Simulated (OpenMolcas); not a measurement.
**Pa⁴⁺ among point charges: CASSCF levels and susceptibility**

How does a field of 8 point charges split the states of Pa⁴⁺, and what χT follows?

Method: state-averaged CASSCF, spin-orbit coupling by RASSI with atomic mean-field integrals. Code: OpenMolcas 26.06.

**1. Starting point**

```
Species                           : Pa⁴⁺ (protactinium, Z = 91, 87 electrons)
Basis                             : ANO-RCC-VTZP [9s8p6d4f2g1h], 120 functions
Scalar Hamiltonian                : DKH2, point nucleus
Inactive shells                   : 1s 2s 2p 3s 3p 3d 4s 4p 4d 4f 5s 5p 5d 6s 6p
Active space                      : 1 electron in 7 orbitals (5f)
Some configurations of this space : 5f
Orbitals                          : optimised for the highest spin of each parity, averaged over all roots
```

Outer shells as boxes (Hund's rule):

5f
```
5f [↑ ][  ][  ][  ][  ][  ][  ]
```

The ion sits among 8 point charges of -1 e arranged as a square antiprism (D4d), 2.67 Å from the ion, with a polar angle of 55.0° against the regular 57.3°.

The work runs as a chain of OpenMolcas steps in one folder; each step below is one input file. Labels, J, g values, rates, χT and fits are worked out afterwards by a script from the matrices that RASSI stores.

**2. Basis and integrals**

a.inp reads:

```
&GATEWAY
Coord
1

Pa 0.0 0.0 0.0
Basis=ANO-RCC-VTZP
Group=NoSym
NoMove
AngMom=0.0 0.0 0.0
AMFI
XField
8 Angstrom 0
2.020848 0.837063 1.531144 -1.000000
-0.837063 2.020848 1.531144 -1.000000
-2.020848 -0.837063 1.531144 -1.000000
0.837063 -2.020848 1.531144 -1.000000
2.020848 -0.837063 -1.531144 -1.000000
0.837063 2.020848 -1.531144 -1.000000
-2.020848 0.837063 -1.531144 -1.000000
-0.837063 -2.020848 -1.531144 -1.000000
&SEWARD
```

Started as:

```bash
> OMP_NUM_THREADS=1 MOLCAS_MEM=2252 MOLCAS_PROJECT=a pymolcas a.inp > a.log
```

Log:

```text
Basis set label: PA.ANO-RCC...9S8P6D4F2G1H.

      Electronic valence basis set:
      ------------------
      Associated Effective Charge  91.000000 au
      Associated Actual Charge     91.000000 au
      Nuclear Model: Point charge

      Shell  nPrim  nBasis  Cartesian Spherical Contaminant
         s      27       9        X
         p      24       8        X
         d      18       6                 X
         f      14       4                 X
         g       6       2                 X
         h       3       1                 X
                  Relativistic Douglas-Kroll-Hess integrals:
                    - DKH order of Hamiltonian: 2
                    - DKH order of Properties : 0
                  Atomic mean-field integrals
```

**3. Reference wave functions, doublets, 7 roots**

a.inp reads:

```
&RASSCF
FileOrb=start.orb
Symmetry=1
Spin=2
nActEl=1 0 0
Inactive=43
Ras2=7
CIRoot=7 7 1
SDav=7
CIMx=300
Iter=120 100
PrWF=0.3
OrbListing=Nothing
MaxOrb=0
>>> COPY $Project.JobIph JOB001
```

start.orb holds the contracted functions of the basis, ordered by shell, or the orbitals of the step before.

Log:

```text
Wave function specifications:
      -----------------------------

      Number of closed shell electrons          86
      Number of electrons in active shells       1
      Max number of holes in RAS1 space          0
      Max nr of electrons in RAS3 space          0
      Number of inactive orbitals               43
      Number of active orbitals                  7
      Number of secondary orbitals              70
      Spin quantum number                      0.5
      State symmetry                             1
Orbital specifications:
      -----------------------

      Symmetry species                           1
                                                 a
      Frozen orbitals                            0
      Inactive orbitals                         43
      Active orbitals                            7
      RAS1 orbitals                              0
      RAS2 orbitals                              7
      RAS3 orbitals                              0
      Secondary orbitals                        70
      Deleted orbitals                           0
      Number of basis functions                120
      Number of CSFs                             7
      Number of root(s) required                 7
      Iter CI   SX   CI       RASSCF       Energy    max ROT     max BLB   max BLB  Level Ln srch  Step   QN
          iter iter root      energy       change     param      element    value   shift minimum  type update
 Nr of preliminary CI iterations:   1
      Total energies have been shifted. Add               -27000.00 au
        1   1   11    0  -181.67728364    0.00E+00   1.33E-01*  41  54 1  2.11E-01*  0.38   0.00    SX    NO
        2   1   10    0  -181.76346044   -8.62E-02* -8.63E-03   37  70 1  5.73E-02*  0.49   0.00    SX    NO
        3   1    9    0  -181.76906188   -5.60E-03*  4.53E-03   41  54 1  1.81E-02*  0.48   0.00    SX    NO
        4   1    8    0  -181.76958772   -5.26E-04*  1.28E-03   40  53 1 -5.05E-03*  0.48   0.00    SX    NO
        5   1    7    0  -181.76964177   -5.40E-05* -8.55E-04   42  55 1  2.03E-03*  0.48   0.97    QN   YES
        6   1    7    0  -181.76964836   -6.60E-06* -5.82E-04   42  55 1  3.64E-04*  0.48   1.24    QN   YES
        7   1    6    0  -181.76964873   -3.64E-07* -2.95E-04   43  47 1 -1.04E-04*  0.48   1.14    QN   YES
        8   1    6    0  -181.76964876   -3.82E-08* -2.44E-04   42  55 1 -4.60E-05   0.48   1.70    QN   YES
        9   1    5    0  -181.76964878   -1.24E-08*  2.20E-05   41  54 1 -1.19E-05   0.48   1.08    QN   YES
       10   1    4    0  -181.76964878   -3.64E-10   6.22E-06   43  47 1  3.96E-06   0.48   1.20    QN   YES
      Convergence after 10 iterations
       11   1    4    0  -181.76964878   -2.91E-11   6.22E-06   43  47 1  1.71E-06   0.48   1.20    QN   YES
      Natural orbitals and occupation numbers for root  1
      sym 1:  -0.000000   0.000000   0.000000   1.000000   0.000000  -0.000000   0.000000
      Natural orbitals and occupation numbers for root  2
      sym 1:   0.000000   0.000000   1.000000  -0.000000   0.000000   0.000000  -0.000000
      Natural orbitals and occupation numbers for root  3
      sym 1:  -0.000000   0.000000  -0.000000  -0.000000   1.000000   0.000000   0.000000
::    RASSCF root number  1 Total energy: -27181.77103598
::    RASSCF root number  2 Total energy: -27181.77023372
::    RASSCF root number  3 Total energy: -27181.77023372
::    RASSCF root number  4 Total energy: -27181.77021803
::    RASSCF root number  5 Total energy: -27181.77021803
::    RASSCF root number  6 Total energy: -27181.76780098
::    RASSCF root number  7 Total energy: -27181.76780098
```

**4. RASSI: spin-orbit coupling between the states**

a.inp reads:

```
&RASSI
NrOfJobIphs=1 7
1 2 3 4 5 6 7
IphNames
JOB001
EJob
SpinOrbit
DIPRint=1.0
SOCoupling=1000.0
Subsets=2
Property=9
'ANGMOM' 1 'ANGMOM' 2 'ANGMOM' 3 'MLTPL  1' 1 'MLTPL  1' 2 'MLTPL  1' 3
'AMFI' 1 'AMFI' 2 'AMFI' 3
SOProperty=3
'ANGMOM' 1 'ANGMOM' 2 'ANGMOM' 3
```

Started as:

```bash
> OMP_NUM_THREADS=1 MOLCAS_MEM=2252 MOLCAS_PROJECT=a pymolcas a.inp > a.log
```

Log:

```text
SPIN-FREE ENERGIES:
  (Shifted by EMIN (a.u.) =     -27181.7710359773)

 SF State       Relative EMIN(au)   Rel lowest level(eV)    D:o, cm**(-1)      L_eff

     1             0.0000000000        0.0000000000              0.0000         3.0
     2             0.0008022580        0.0218305529            176.0753         3.0
     3             0.0008022580        0.0218305529            176.0753         3.0
     4             0.0008179479        0.0222574954            179.5188         3.0
     5             0.0008179479        0.0222574954            179.5188         3.0
     6             0.0032349929        0.0880286412            709.9989         3.0
     7             0.0032349952        0.0880287025            709.9994         3.0
     Dipole printing threshold changed to   1.00000000E+00

++ Dipole transition strengths (spin-free states):
   -----------------------------------------------
     for osc. strength at least  1.00000000E+00

  ( Max oscillator strength is only    1.8664177191061987E-008 )
--
Eigenvalues of complex Hamiltonian:
   -----------------------------------
  (Shifted by EMIN (a.u.) =     -27181.7710359773)

 SO State       Relative EMIN(au)   Rel lowest level(eV)    D:o, cm**(-1)     J-value

     1            -0.0161177573        0.0000000000              0.0000         2.5
     2            -0.0161177573        0.0000000000              0.0000         2.5
     3            -0.0154551868        0.0180294623            145.4174         1.2
     4            -0.0154551868        0.0180294623            145.4174         1.2
     5            -0.0141472618        0.0536199143            432.4738         2.1
     6            -0.0141472618        0.0536199143            432.4738         2.1
     7             0.0127704742        0.7860888248           6340.2340         3.5
     8             0.0127704742        0.7860888248           6340.2340         3.5
     9             0.0132557482        0.7992938035           6446.7393         1.4
    10             0.0132557482        0.7992938035           6446.7393         1.4
    11             0.0140009474        0.8195717056           6610.2916         3.2
    12             0.0140009474        0.8195717056           6610.2916         3.2
    13             0.0154034360        0.8577353654           6918.1023         2.6
    14             0.0154034360        0.8577353654           6918.1023         2.6
Weights of the five most important spin-orbit-free states for each spin-orbit state.

 SO State  Total energy (au)           Spin-free states, spin, and weights
 -------------------------------------------------------------------------------------------------------
    1        -0.016118       1 0.5  0.4421    2 0.5  0.2790    3 0.5  0.2790    4 0.5  0.0000    5 0.5  0.0000
    2        -0.016118       1 0.5  0.4421    2 0.5  0.2790    3 0.5  0.2790    4 0.5  0.0000    5 0.5  0.0000
    3        -0.015455       5 0.5  0.4379    4 0.5  0.4379    6 0.5  0.0621    7 0.5  0.0621    3 0.5  0.0000
    4        -0.015455       5 0.5  0.4379    4 0.5  0.4379    6 0.5  0.0621    7 0.5  0.0621    3 0.5  0.0000
    5        -0.014147       7 0.5  0.3393    6 0.5  0.3393    3 0.5  0.1607    2 0.5  0.1607    4 0.5  0.0000
    6        -0.014147       7 0.5  0.3393    6 0.5  0.3393    3 0.5  0.1607    2 0.5  0.1607    4 0.5  0.0000
    7         0.012770       1 0.5  0.5579    2 0.5  0.2210    3 0.5  0.2210    4 0.5  0.0000    5 0.5  0.0000
    8         0.012770       1 0.5  0.5579    2 0.5  0.2210    3 0.5  0.2210    4 0.5  0.0000    5 0.5  0.0000
    9         0.013256       5 0.5  0.5000    4 0.5  0.5000    3 0.5  0.0000    2 0.5  0.0000    1 0.5  0.0000
   10         0.013256       4 0.5  0.5000    5 0.5  0.5000    3 0.5  0.0000    2 0.5  0.0000    1 0.5  0.0000
   11         0.014001       3 0.5  0.3393    2 0.5  0.3393    6 0.5  0.1607    7 0.5  0.1607    4 0.5  0.0000
   12         0.014001       3 0.5  0.3393    2 0.5  0.3393    6 0.5  0.1607    7 0.5  0.1607    4 0.5  0.0000
```

These steps took 9.8 s in all on 1 thread of Intel Xeon 6975P-C (Granite Rapids), shared host.

Spin-free states:

```
  state  degeneracy  E (cm-1)  free-ion L (%)
doublet           1         0         F (100)
doublet           2       176         F (100)
doublet           2       180         F (100)
doublet           2       710         F (100)
```

With spin-orbit coupling:

| E (cm-1) | Degeneracy | 2S+1 | J | abs mJ (%) | g |
| --- | --- | --- | --- | --- | --- |
| 0.0 | 2 | 2 | 2.50 | 1/2 (100) | 0.88 2.56 2.56 |
| 145.4 | 2 | 2 | 2.50 | 5/2 (100) | 0.00 0.00 4.25 |
| 432.5 | 2 | 2 | 2.50 | 3/2 (100) | 0.00 0.00 2.64 |
| 6340 | 2 | 2 | 3.50 | 1/2 (100) | 1.12 4.56 4.56 |
| 6447 | 2 | 2 | 3.50 | 7/2 (100) | 0.00 0.00 8.00 |
| 6610 | 2 | 2 | 3.50 | 3/2 (100) | 0.00 0.00 3.36 |
| 6918 | 2 | 2 | 3.50 | 5/2 (100) | 0.00 0.00 5.75 |

Principal g values are given for doublets only; a zero marks a field direction without first-order Zeeman splitting.

Powder χT (cm³ K/mol): 0.44 at 2 K, 0.44 at 5 K, 0.44 at 10 K, 0.46 at 20 K, 0.49 at 50 K, 0.56 at 100 K, 0.63 at 150 K, 0.67 at 200 K, 0.70 at 250 K, 0.73 at 300 K.

Stevens parameters of the J = 5/2 multiplet, 432 cm⁻¹ wide (cm⁻¹): B20 = 3.507e+00, B40 = -1.371e+00.

Orbitals of the lowest block (energies include the constant potential of the surroundings):

```
shell     space  energy (hartree)  mean occupation  ⟨r²⟩ (bohr²)
   1s  inactive        -4149.3325            2.000      0.000241
   2s  inactive         -779.9409            2.000       0.00396
   2p  inactive         -656.6400            6.000       0.00350
   3s  inactive         -199.1785            2.000        0.0258
   3p  inactive         -164.1709            6.000        0.0273
   3d  inactive         -130.6310           10.000        0.0230
   4s  inactive          -51.9035            2.000         0.120
   4p  inactive          -40.2067            6.000         0.138
   4d  inactive          -27.3706           10.000         0.152
   4f  inactive          -13.9142           14.000         0.153
   5s  inactive          -11.7959            2.000         0.527
   5p  inactive           -8.0745            6.000         0.658
   5d  inactive           -3.7154           10.000         0.927
   5f      RAS2                              1.000          2.25
   6s  inactive           -1.7656            2.000          2.53
   6p  inactive           -0.7145            6.000          3.49
```

**5. Results**

```
                                            quantity                                value
                                              method                               CASSCF
                              spin-free ground state  doublet, 1-fold in its orbital part
first state of the same spin within the active space                  doublet at 176 cm⁻¹
                                        lowest level         2-fold, g = 0.88, 2.56, 2.56
                                          next level                           145.4 cm⁻¹
                                         χT at 300 K                       0.73 cm³ K/mol
                           effective moment at 300 K                              2.41 μB
```

In words: The spin-free ground state (doublet) comes to 100 % from free-ion F terms and keeps the highest spin of the shell. Point charges carry no covalency, so the field is a model and not that of real ligands.
